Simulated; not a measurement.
# Sb2As2C: what a guessed cell relaxes into, part 2 of 3

The task: take a trial cell of Sb2As2C to zero force and stress.

DFT PBE, scalar-relativistic, plane waves, PAW. Earlier steps stand in the parts before.

## Step 3: A loose first relaxation

Contents of input.yaml:

```yaml
crystal:
  lattice:
    - [-1.85877815, 1.85877815, 7.87970826]
    - [1.85877815, -1.85877815, 7.87970826]
    - [1.85877815, 1.85877815, -7.87970826]
  atoms:
    - { symbol: Sb, position: [0.75, 0.25, 0.5] }
    - { symbol: Sb, position: [0.25, 0.75, 0.5] }
    - { symbol: As, position: [0.34952521, 0.34952521, 0.0] }
    - { symbol: As, position: [0.65047479, 0.65047479, 0.0] }
    - { symbol: C, position: [0.0, 0.0, 0.0] }
basis:
  ecutwfc: 420
kpoints:
  mp_grid: { grid: [6, 6, 6] }
hamiltonian:
  xc: pbe
scf:
  occupations: { method: gaussian, width: 0.1 }
  lower_state_search: "off"
output:
  forces: true
  stress: true
  eigenvalues: true
relax:
  adjacent_minimum: "off"
  f_tol: 0.04
  max_steps: 70
  cell: { stress_tol: 0.4 }
```

Command:

```
dft run input.yaml --threads 1 --pin off --max-ram 2560MiB --backend cpu --events-out ev --progress --plain --runs-dir out
```

Output:

```text
Warning: RAYON_NUM_THREADS=1 ignored (pool sized by the plan → 1); use --threads N
basis.fft_grid_basis auto: the FFT boxes are laid along the combinations [[1, 0, 1], [0, 1, 1], [0, 0, 1]] of the cell's own vectors, 3.718, 3.718 and 8.307 Å long. The dense box has 25×25×60 points. Along the cell's own vectors, as sized, it would have 60×60×60, 5.76 times as many. Of the 16 symmetry operations that the crystal satisfies within crystal.symmetry.tolerance (time reversal apart; of a slab, those that keep its plane) the dense box along the cell's own vectors carries 16, and the one as laid loses 12 of those. basis.fft_grid_basis: typed keeps the cell's own vectors: state it where this run's energies or levels are differenced outside the engine with another run's, or held beside a run that keeps those vectors.
Engine: dft, x86_64-unknown-linux-gnu
Pseudopotentials: kind: paw
Pseudopotential: Sb, paw, valence charge 15, recommended cutoff 420 eV (normal), Sb.paw
Pseudopotential: As, paw, valence charge 15, recommended cutoff 420 eV (normal), As.paw
Pseudopotential: C, paw, valence charge 4, recommended cutoff 420 eV (normal), C.paw
Functional definition: PBE
  parameter kappa = 0.804
  parameter beta = 0.06672455060314922
  exchange = pbe_x(kappa = kappa, mu = beta*pi^2/3)
  correlation = pbe_c(beta = beta)
Crystal: 5 atoms, lattice volume = 108.899 Å³
Basis set: ecut = 420 eV, 2159 PW (Γ), FFT grids on a1+a3, a2+a3, a3, exchange–correlation on 50×50×120 points (8 copies of the dense FFT grid, shifted against one another)
Bands: 39, of which v1, the nominal top of the filled ones, is band 32 counted from 1 (31 counted from 0)
Symmetry: 16 space group operations
Space group: I4/mmm (ITA 139), of the structure as read, at distance tolerance 4.8e-5 Å
k-points: 30 of 216
Non-local potential: Sb, projectors of the file, l = 0: 2, l = 1: 2, l = 2: 2, l = 3: 2
Non-local potential: As, projectors of the file, l = 0: 2, l = 1: 2, l = 2: 3, l = 3: 1
Non-local potential: C, projectors of the file, l = 0: 2, l = 1: 2, l = 2: 1
PAW form: soft (Blöchl's): semilocal exchange-correlation on the pseudo side does not see the compensation charge
PAW one-centre angular grid: Sb, 590 points (default); XC on 64 Gauss nodes
PAW one-centre angular grid: As, 590 points (default); XC on 64 Gauss nodes
PAW one-centre angular grid: C, 110 points (default); XC on 64 Gauss nodes
Initial density: superposition of atomic densities (neutral atoms: chi_scale 0, normalization atom), corrected by the library's trained network
Initial wavefunctions: pseudopotential atomic-orbital guess
Functional: x = pbe(κ = 0.804, μ = 0.2195149727645171), c = pbe(β = 0.06672455060314922)
SCF iter   1: F=—  HF=-22913.621464 eV  |F-HF|=—  |Δ(HF+E_count)|=         —  Δρ=2.45e-2  dr2=3.09e0  ethr=1.77e-3  ⟨swp⟩=8.0  Hψ=5444  notcnv=0
preconditioner: auto → LDOS  [metal: Δε(μ)=0.032 eV  Ē_g=8.746 eV  σ=0.100 eV  W_gap=0.18  n_scr=26 (ndim 8)  ℏωp=17.2 eV  f_vac=0.052  D(μ)=4.11/eV (n_scr^D=34)  β→1.0]
SCF iter   2: F=—  HF=-22913.487310 eV  |F-HF|=—  |Δ(HF+E_count)|=   1.34e-1  Δρ=1.09e-2  dr2=1.72e-1  ethr=1.77e-3  ⟨swp⟩=2.0  Hψ=1551  notcnv=0  defer=20
SCF iter   3: F=—  HF=-22913.474257 eV  |F-HF|=—  |Δ(HF+E_count)|=   1.31e-2  Δρ=1.34e-3  dr2=3.28e-3  ethr=2.69e-4  ⟨swp⟩=1.8  Hψ=1248  notcnv=0  defer=30
SCF iter   4: F=—  HF=-22913.473883 eV  |F-HF|=—  |Δ(HF+E_count)|=   3.73e-4  Δρ=4.78e-4  dr2=4.34e-4  ethr=5.13e-6  ⟨swp⟩=2.6  Hψ=1913  notcnv=0  defer=30
SCF iter   5: F=—  HF=-22913.473874 eV  |F-HF|=—  |Δ(HF+E_count)|=   9.54e-6  Δρ=1.54e-4  dr2=4.99e-5  ethr=6.78e-7  ⟨swp⟩=2.0  Hψ=2103  notcnv=0  defer=30
SCF iter   6: F=—  HF=-22913.473864 eV  |F-HF|=—  |Δ(HF+E_count)|=   1.02e-5  Δρ=3.58e-5  dr2=3.69e-6  ethr=7.80e-8  ⟨swp⟩=2.0  Hψ=2118  notcnv=0  defer=29
SCF iter   7: F=—  HF=-22913.473865 eV  |F-HF|=—  |Δ(HF+E_count)|=   1.05e-6  Δρ=9.66e-6  dr2=1.82e-7  ethr=5.76e-9  ⟨swp⟩=2.0  Hψ=1400  notcnv=0  defer=28
SCF iter   8: F=-22913.473865 eV  HF=-22913.473865 eV  |F-HF|=1.72e-8  |Δ(HF+E_count)|=   3.00e-8  Δρ=3.78e-6  dr2=2.64e-8  ethr=1.56e-10  ⟨swp⟩=9.7  Hψ=4690  notcnv=0
SCF 1 converged in 8 iterations: F = -22913.473865 eV  dr2 = 2.64e-8
relax step   1: F+E_penalty+E_count = -22913.47386476 eV  Δ(F+E_penalty+E_count) = +0.000e0 eV  max|allowed force component| = 9.218e0 eV/Å  Δτ_max = 0.0000 Å  P = +52.498 GPa  Ω = 108.899 Å³  (8 SCF iters, dr2 threshold 1.00e-7 eV, accepted)
Crystal: 5 atoms, lattice volume = 121.271 Å³
Basis set: ecut = 420 eV, 2415 PW (Γ), FFT grids on a1+a3, a2+a3, a3, exchange–correlation on 50×50×120 points (8 copies of the dense FFT grid, shifted against one another)
Initial density: handed on by an earlier stage of this run
Initial wavefunctions: those handed on with the density
iter 1 solved again at ethr=1.10e-3 eV; its pass at ethr=3.10e-3 eV (dr2=7.02e-1 eV) is discarded
SCF iter   1: F=—  HF=-22919.079630 eV  |F-HF|=—  |Δ(HF+E_count)|=         —  Δρ=1.19e-2  dr2=6.45e-1  ethr=1.10e-3  ⟨swp⟩=1.0  Hψ=6787  notcnv=0
preconditioner: auto → LDOS  [metal: Δε(μ)=0.027 eV  Ē_g=8.088 eV  σ=0.100 eV  W_gap=0.15  n_scr=34 (ndim 8)  ℏωp=16.5 eV  f_vac=0.029  D(μ)=4.04/eV (n_scr^D=34)  β→1.0]
SCF iter   2: F=—  HF=-22919.052683 eV  |F-HF|=—  |Δ(HF+E_count)|=   2.69e-2  Δρ=5.72e-3  dr2=1.38e-1  ethr=1.01e-3  ⟨swp⟩=2.4  Hψ=1524  notcnv=0
SCF iter   3: F=—  HF=-22919.044438 eV  |F-HF|=—  |Δ(HF+E_count)|=   8.24e-3  Δρ=9.79e-4  dr2=2.10e-3  ethr=2.15e-4  ⟨swp⟩=2.0  Hψ=1517  notcnv=0  defer=14
SCF iter   4: F=—  HF=-22919.044045 eV  |F-HF|=—  |Δ(HF+E_count)|=   3.93e-4  Δρ=4.14e-4  dr2=4.88e-4  ethr=3.28e-6  ⟨swp⟩=2.0  Hψ=2138  notcnv=0  defer=14
SCF iter   5: F=—  HF=-22919.043960 eV  |F-HF|=—  |Δ(HF+E_count)|=   8.43e-5  Δρ=1.79e-4  dr2=7.29e-5  ethr=7.63e-7  ⟨swp⟩=2.0  Hψ=2002  notcnv=0  defer=14
SCF iter   6: F=—  HF=-22919.043954 eV  |F-HF|=—  |Δ(HF+E_count)|=   6.55e-6  Δρ=4.90e-5  dr2=4.13e-6  ethr=1.14e-7  ⟨swp⟩=2.8  Hψ=2037  notcnv=0  defer=14
SCF iter   7: F=-22919.043954 eV  HF=-22919.043954 eV  |F-HF|=1.31e-7  |Δ(HF+E_count)|=   7.83e-7  Δρ=1.36e-5  dr2=2.43e-7  ethr=7.81e-10  ⟨swp⟩=9.1  Hψ=5481  notcnv=0
SCF 2 converged in 7 iterations: F = -22919.043954 eV  dr2 = 2.43e-7
relax step   2: F+E_penalty+E_count = -22919.04395430 eV  Δ(F+E_penalty+E_count) = -5.570e0 eV  max|allowed force component| = 4.661e0 eV/Å  Δτ_max = 0.1780 Å  P = +22.535 GPa  Ω = 121.271 Å³  energy of the carried Pulay correction = -6.198e-3 eV  (7 SCF iters, dr2 threshold 5.00e-7 eV, accepted)
Crystal: 5 atoms, lattice volume = 127.458 Å³
Basis set: ecut = 420 eV, 2487 PW (Γ), FFT grids on a1+a3, a2+a3, a3, exchange–correlation on 50×50×120 points (8 copies of the dense FFT grid, shifted against one another)
iter 1 solved again at ethr=7.60e-5 eV; its pass at ethr=3.10e-3 eV (dr2=4.86e-2 eV) is discarded
SCF iter   1: F=—  HF=-22921.331260 eV  |F-HF|=—  |Δ(HF+E_count)|=         —  Δρ=5.86e-3  dr2=4.60e-2  ethr=7.60e-5  ⟨swp⟩=1.9  Hψ=6905  notcnv=0
preconditioner: auto → Kerker (q_TF=auto, 2.432 Å⁻¹)  [metal: Δε(μ)=0.025 eV  Ē_g=7.588 eV  σ=0.100 eV  W_gap=0.14  n_scr=34 (ndim 8)  ℏωp=16.1 eV  f_vac=0.005  D(μ)=3.59/eV (n_scr^D=24)]
SCF iter   2: F=—  HF=-22921.330128 eV  |F-HF|=—  |Δ(HF+E_count)|=   1.13e-3  Δρ=3.53e-3  dr2=2.15e-2  ethr=7.19e-5  ⟨swp⟩=1.0  Hψ=1170  notcnv=0
SCF iter   3: F=—  HF=-22921.328762 eV  |F-HF|=—  |Δ(HF+E_count)|=   1.37e-3  Δρ=6.33e-4  dr2=9.78e-4  ethr=3.36e-5  ⟨swp⟩=2.1  Hψ=1933  notcnv=0
SCF iter   4: F=—  HF=-22921.328275 eV  |F-HF|=—  |Δ(HF+E_count)|=   4.87e-4  Δρ=4.55e-4  dr2=4.05e-4  ethr=1.53e-6  ⟨swp⟩=2.0  Hψ=2132  notcnv=0
SCF iter   5: F=—  HF=-22921.328259 eV  |F-HF|=—  |Δ(HF+E_count)|=   1.63e-5  Δρ=1.24e-4  dr2=3.87e-5  ethr=6.33e-7  ⟨swp⟩=2.0  Hψ=1314  notcnv=0
SCF iter   6: F=—  HF=-22921.328261 eV  |F-HF|=—  |Δ(HF+E_count)|=   2.64e-6  Δρ=3.84e-5  dr2=3.78e-6  ethr=6.04e-8  ⟨swp⟩=2.2  Hψ=1576  notcnv=0
SCF iter   7: F=-22921.328263 eV  HF=-22921.328263 eV  |F-HF|=6.07e-8  |Δ(HF+E_count)|=   1.26e-6  Δρ=1.30e-5  dr2=3.47e-7  ethr=7.81e-10  ⟨swp⟩=4.5  Hψ=5324  notcnv=0
SCF 3 converged in 7 iterations: F = -22921.328263 eV  dr2 = 3.47e-7
relax step   3: F+E_penalty+E_count = -22921.32826257 eV  Δ(F+E_penalty+E_count) = -2.284e0 eV  max|allowed force component| = 2.623e0 eV/Å  Δτ_max = 0.1945 Å  P = +9.165 GPa  Ω = 127.458 Å³  energy of the carried Pulay correction = -9.056e-3 eV  (7 SCF iters, dr2 threshold 5.00e-7 eV, accepted)
[... from here on, the SCF cycles and remarks between the steps are left out ...]
relax step   4: F+E_penalty+E_count = -22922.41089532 eV  Δ(F+E_penalty+E_count) = -1.083e0 eV  max|allowed force component| = 1.867e0 eV/Å  Δτ_max = 0.1946 Å  P = +2.522 GPa  Ω = 128.601 Å³  energy of the carried Pulay correction = -9.568e-3 eV  (7 SCF iters, dr2 threshold 5.00e-7 eV, accepted)
relax step   5: F+E_penalty+E_count = -22923.19064216 eV  Δ(F+E_penalty+E_count) = -7.797e-1 eV  max|allowed force component| = 1.634e0 eV/Å  Δτ_max = 0.1991 Å  P = -0.405 GPa  Ω = 125.847 Å³  energy of the carried Pulay correction = -8.326e-3 eV  (7 SCF iters, dr2 threshold 5.00e-7 eV, accepted)
relax step   6: F+E_penalty+E_count = -22923.83374260 eV  Δ(F+E_penalty+E_count) = -6.431e-1 eV  max|allowed force component| = 1.280e0 eV/Å  Δτ_max = 0.1977 Å  P = -0.797 GPa  Ω = 121.681 Å³  energy of the carried Pulay correction = -6.392e-3 eV  (7 SCF iters, dr2 threshold 5.00e-7 eV, accepted)
relax step   7: F+E_penalty+E_count = -22923.76808613 eV  Δ(F+E_penalty+E_count) = +6.566e-2 eV  max|allowed force component| = 2.588e0 eV/Å  Δτ_max = 0.1993 Å  P = +2.859 GPa  Ω = 118.329 Å³  energy of the carried Pulay correction = -4.785e-3 eV  (8 SCF iters, dr2 threshold 5.00e-7 eV, rejected (line search))
relax step   8: F+E_penalty+E_count = -22923.97550147 eV  Δ(F+E_penalty+E_count) = -1.418e-1 eV  max|allowed force component| = 7.066e-1 eV/Å  Δτ_max = 0.0744 Å  P = -0.535 GPa  Ω = 121.047 Å³  energy of the carried Pulay correction = -6.092e-3 eV  (9 SCF iters, accepted)
relax step   9: F+E_penalty+E_count = -22924.02077941 eV  Δ(F+E_penalty+E_count) = -4.528e-2 eV  max|allowed force component| = 1.134e-1 eV/Å  Δτ_max = 0.0695 Å  P = +0.040 GPa  Ω = 120.972 Å³  energy of the carried Pulay correction = -6.056e-3 eV  (7 SCF iters, dr2 threshold 5.00e-7 eV, accepted)
relax step  10: F+E_penalty+E_count = -22924.02153552 eV  Δ(F+E_penalty+E_count) = -7.561e-4 eV  max|allowed force component| = 1.763e-3 eV/Å  Δτ_max = 0.0059 Å  P = +0.018 GPa  Ω = 120.876 Å³  energy of the carried Pulay correction = -6.011e-3 eV  (6 SCF iters, dr2 threshold 5.00e-7 eV, accepted)
Basis set: ecut = 420 eV, 2365 PW (Γ), FFT grids on a1+a3, a2+a3, a3, exchange–correlation on 60×60×108 points (8 copies of the dense FFT grid, shifted against one another)
Initial wavefunctions: pseudopotential atomic-orbital guess (no wavefunctions were taken with the density)
iter 1 solved again at ethr=9.84e-7 eV; its pass at ethr=3.10e-3 eV (dr2=6.30e-4 eV) is discarded
SCF iter   1: F=—  HF=-22924.033327 eV  |F-HF|=—  |Δ(HF+E_count)|=         —  Δρ=3.77e-4  dr2=1.65e-4  ethr=9.84e-7  ⟨swp⟩=2.6  Hψ=7277  notcnv=0
preconditioner: auto → Kerker (q_TF=auto, 2.454 Å⁻¹)  [metal: Δε(μ)=0.034 eV  Ē_g=7.490 eV  σ=0.100 eV  W_gap=0.19  n_scr=32 (ndim 8)  ℏωp=16.5 eV  f_vac=0.001  D(μ)=3.74/eV (n_scr^D=32)]
SCF iter   2: F=—  HF=-22924.033431 eV  |F-HF|=—  |Δ(HF+E_count)|=   1.04e-4  Δρ=1.98e-4  dr2=4.10e-5  ethr=2.58e-7  ⟨swp⟩=1.0  Hψ=1170  notcnv=0
SCF iter   3: F=—  HF=-22924.033476 eV  |F-HF|=—  |Δ(HF+E_count)|=   4.54e-5  Δρ=1.56e-5  dr2=2.53e-7  ethr=6.40e-8  ⟨swp⟩=2.0  Hψ=1436  notcnv=0
SCF iter   4: F=—  HF=-22924.033479 eV  |F-HF|=—  |Δ(HF+E_count)|=   2.84e-6  Δρ=4.32e-6  dr2=3.12e-8  ethr=3.95e-10  ⟨swp⟩=2.0  Hψ=2137  notcnv=0
SCF iter   5: F=—  HF=-22924.033479 eV  |F-HF|=—  |Δ(HF+E_count)|=   1.44e-8  Δρ=2.23e-6  dr2=6.22e-9  ethr=4.87e-11  ⟨swp⟩=2.0  Hψ=2131  notcnv=0
SCF iter   6: F=-22924.033479 eV  HF=-22924.033479 eV  |F-HF|=5.75e-10  |Δ(HF+E_count)|=   5.76e-9  Δρ=8.81e-7  dr2=1.48e-9  ethr=5.00e-12  ⟨swp⟩=4.4  Hψ=3665  notcnv=0
SCF 11 converged in 6 iterations: F = -22924.033479 eV  dr2 = 1.48e-9
relax step  11: F+E_penalty+E_count = -22924.03347881 eV  Δ(F+E_penalty+E_count) = -1.194e-2 eV  max|allowed force component| = 2.811e-4 eV/Å  Δτ_max = 0.0000 Å  P = +0.131 GPa  Ω = 120.876 Å³  stress off target by 1.98e-1 GPa  SCF on the basis re-selected at this cell (its energy is not comparable with the rows above)  (6 SCF iters)
basis re-selected at this cell: Δ(F+E_penalty+E_count) = -1.194e-2 eV, ΔP = +0.113 GPa vs the last step (what re-selecting the basis moved, of the pressure what is left beyond the Pulay correction that the steps carried, after the strain that the cell walked since its last selection, with what the two solves' SCF thresholds leave and, on support functions, any second-order correction that the steps lacked; it is no measure of the basis error at this ecutwfc). The dense FFT grid was sized anew with the basis: this SCF ran on 30×30×54 points, the steps before it on 25×25×60, so part of this shift can come from that change (see relax.cell in the input reference). This SCF's stress stands 1.98e-1 GPa from its target on what of the cell is left free (relax.cell.stress_tol is 4.00e-1 GPa) and its largest allowed force component is 2.81e-4 eV/Å (relax.f_tol is 4.00e-2 eV/Å): within both
SCF converged after 6 iterations
Free energy (F): -22924.033479 eV
Harris-Foulkes:  -22924.033479 eV  (|F-HF|=5.75e-10)
Internal energy: -22924.014861 eV  (E = F + TS)
E sigma→0 (E₀):  -22924.024170 eV
Entropy (-TS):   -0.018618 eV (-3.724 meV/atom)
Fermi energy:    8.626893 eV
--- Per-component energies (eV) ---
  E_band       = -884.414988
  E_kinetic    = 688.238142
  E_local      = -7273.658036  (includes V_loc(G=0)·N_el)
  E_nonlocal   = -588.672002
  E_hartree    = 3608.253823
  E_xc         = -477.215559
  E_vxc        = -402.032119  (∫ρ·V_xc dr)
  E_paw        = -12915.780933  (= ΣΔE_a)
  E_vpaw       = -524.799147  (= ΣTr[D̂ρ^β])
  E_aug_tail   = 0.000014  (compensation charges beyond the density's cutoff)
  E_ewald      = -5965.180310
  E_smearing   = -0.018618  (= −TS)
  E_closure    = -0.000000  (closes the sum)
  Σ components = -22924.033479   (vs F -22924.033479, Δ=0.00e0)
--- Forces (eV/Å), atoms counted from 1 ---
  atom   1  Sb     0.00000000     0.00000000     0.00000000
  atom   2  Sb     0.00000000     0.00000000     0.00000000
  atom   3  As     0.00000000     0.00000000     0.00028114
  atom   4  As     0.00000000    -0.00000000    -0.00028114
  atom   5  C      0.00000000     0.00000000    -0.00000000
  max |Σ_I F_I| component: 3.36e-18 eV/Å
--- Stress (GPa, compression-positive) ---
        0.197708       0.000000       0.000000
        0.000000       0.197708      -0.000000
        0.000000      -0.000000      -0.002055
  P = ⅓ Tr σ = 0.1311 GPa (1.311 kbar)
--- Band table (eV; the first three rows and the last of 30) ---
  k-point 0: bands = ["-27.4694", "-27.4066", "-27.4066", "-27.3923", "-27.3895", "-27.3865", "-27.3838", "-27.3530", "-27.3530", "-27.3115", "-20.9057", "-20.7491", "-20.7255", "-20.6656", "-20.6656", "-20.5650", "-20.5650", "-20.5316", "-20.5211", "-20.3867", "-4.8120", "-2.9902", "-1.1909", "0.8238", "3.6809", "5.1330", "5.1330", "6.3424", "6.3648", "6.5617", "6.5617", "8.4364", "10.2759", "10.2871", "10.2871", "10.3628", "10.3628", "11.1815", "14.1489"]
  k-point 1: bands = ["-27.4693", "-27.4067", "-27.4067", "-27.3920", "-27.3896", "-27.3862", "-27.3838", "-27.3530", "-27.3530", "-27.3114", "-20.8531", "-20.7171", "-20.6909", "-20.6692", "-20.6383", "-20.5940", "-20.5660", "-20.5626", "-20.5460", "-20.4437", "-4.4035", "-2.6760", "-0.9947", "0.4416", "1.5876", "4.2291", "5.7981", "6.1963", "6.4330", "7.3490", "8.2951", "8.3744", "8.9398", "9.4119", "9.8686", "10.4108", "10.7050", "11.2952", "12.4375"]
  k-point 2: bands = ["-27.4691", "-27.4068", "-27.4068", "-27.3913", "-27.3898", "-27.3856", "-27.3840", "-27.3531", "-27.3531", "-27.3112", "-20.7987", "-20.7041", "-20.6765", "-20.6529", "-20.6512", "-20.5954", "-20.5832", "-20.5698", "-20.5579", "-20.4865", "-3.4773", "-1.7357", "-0.6406", "0.0330", "0.1334", "3.3771", "4.5215", "4.7566", "6.0747", "6.4178", "6.9496", "8.5157", "8.7162", "8.8969", "9.7887", "10.4965", "11.7569", "13.2980", "13.5080"]
  k-point 29: bands = ["-27.4694", "-27.4066", "-27.4066", "-27.3923", "-27.3895", "-27.3865", "-27.3838", "-27.3530", "-27.3530", "-27.3115", "-20.9057", "-20.7491", "-20.7255", "-20.6656", "-20.6656", "-20.5650", "-20.5650", "-20.5316", "-20.5211", "-20.3867", "-4.4354", "-3.9158", "0.1825", "0.7287", "3.3504", "3.6776", "4.9829", "4.9829", "7.0566", "7.0566", "8.6040", "9.1471", "9.3036", "9.3036", "10.4200", "10.6962", "10.6962", "12.5633", "12.8497"]
--- Relaxed structure (10 steps of the walk, 9 accepted, 1 SCFs on fresh bases) ---
  F+E_penalty+E_count = -22924.03347881 eV   max|allowed force component| = 2.811e-4 eV/Å   (the final SCF, on the basis selected at the relaxed cell)
  cell:  # Å, volume = 120.8762 Å³
    - [-2.027414505805675, 2.027414505805675, 7.351835229685731]
    - [2.027414505805675, -2.027414505805675, 7.351835229685731]
    - [2.027414505805675, 2.027414505805675, -7.351835229685731]
  atoms:
    - { symbol: Sb, position: [0.75, 0.24999999999999994, 0.5] }
    - { symbol: Sb, position: [0.24999999999999994, 0.75, 0.5] }
    - { symbol: As, position: [0.4194462709517358, 0.4194462709517358, 4.4658610828397706e-34] }
    - { symbol: As, position: [0.5805537290482641, 0.5805537290482641, 3.128314378714461e-34] }
    - { symbol: C, position: [1.408964631674265e-18, 1.408964631674265e-18, 1.0976468788570748e-34] }
```

Run time: 95 s. Hardware: 1 thread of Intel Xeon at 2.70GHz, shared host; peak memory 0.49 GiB.

Step by step:

| step | energy from step 1 (eV/cell) | largest force component (eV/Å) | pressure (GPa) | volume (Å³) |
| --- | --- | --- | --- | --- |
| 1 | 0.0000 | 9.2182 | 52.50 | 108.90 |
| 2 | -5.5701 | 4.6606 | 22.53 | 121.27 |
| 3 | -7.8544 | 2.6232 | 9.17 | 127.46 |
| 4 | -8.9370 | 1.8673 | 2.52 | 128.60 |
| 5 | -9.7168 | 1.6336 | -0.41 | 125.85 |
| 6 | -10.3599 | 1.2803 | -0.80 | 121.68 |
| 7 | -10.2942 | 2.5882 | 2.86 | 118.33 |
| 8 | -10.5016 | 0.7066 | -0.54 | 121.05 |
| 9 | -10.5469 | 0.1134 | 0.04 | 120.97 |
| 10 | -10.5477 | 0.0018 | 0.02 | 120.88 |
| 11 | -10.5596 | 0.0003 | 0.13 | 120.88 |

Step 1 is the start. Step 11 repeats the geometry before it on a plane-wave basis chosen anew for that cell, so its energy need not be comparable with the rows above. Step 7 was tried and not accepted.

Lengths and angles in the start's conventional setting:

|  | before | after | change |
| --- | --- | --- | --- |
| a (Å) | 3.718 | 4.055 | +9.1 % |
| b (Å) | 3.718 | 4.055 | +9.1 % |
| c (Å) | 15.759 | 14.704 | -6.7 % |
| volume (Å³/atom) | 21.78 | 24.18 | +11.0 % |
| shortest distance (Å) | 2.432 | 2.369 | -2.6 % |
| space group (0.01 Å) | I4/mmm | I4/mmm | same |

The run keeps the 16 symmetry operations of the start, so it could not have lowered the symmetry.

(Continued in part 3 of 3.)
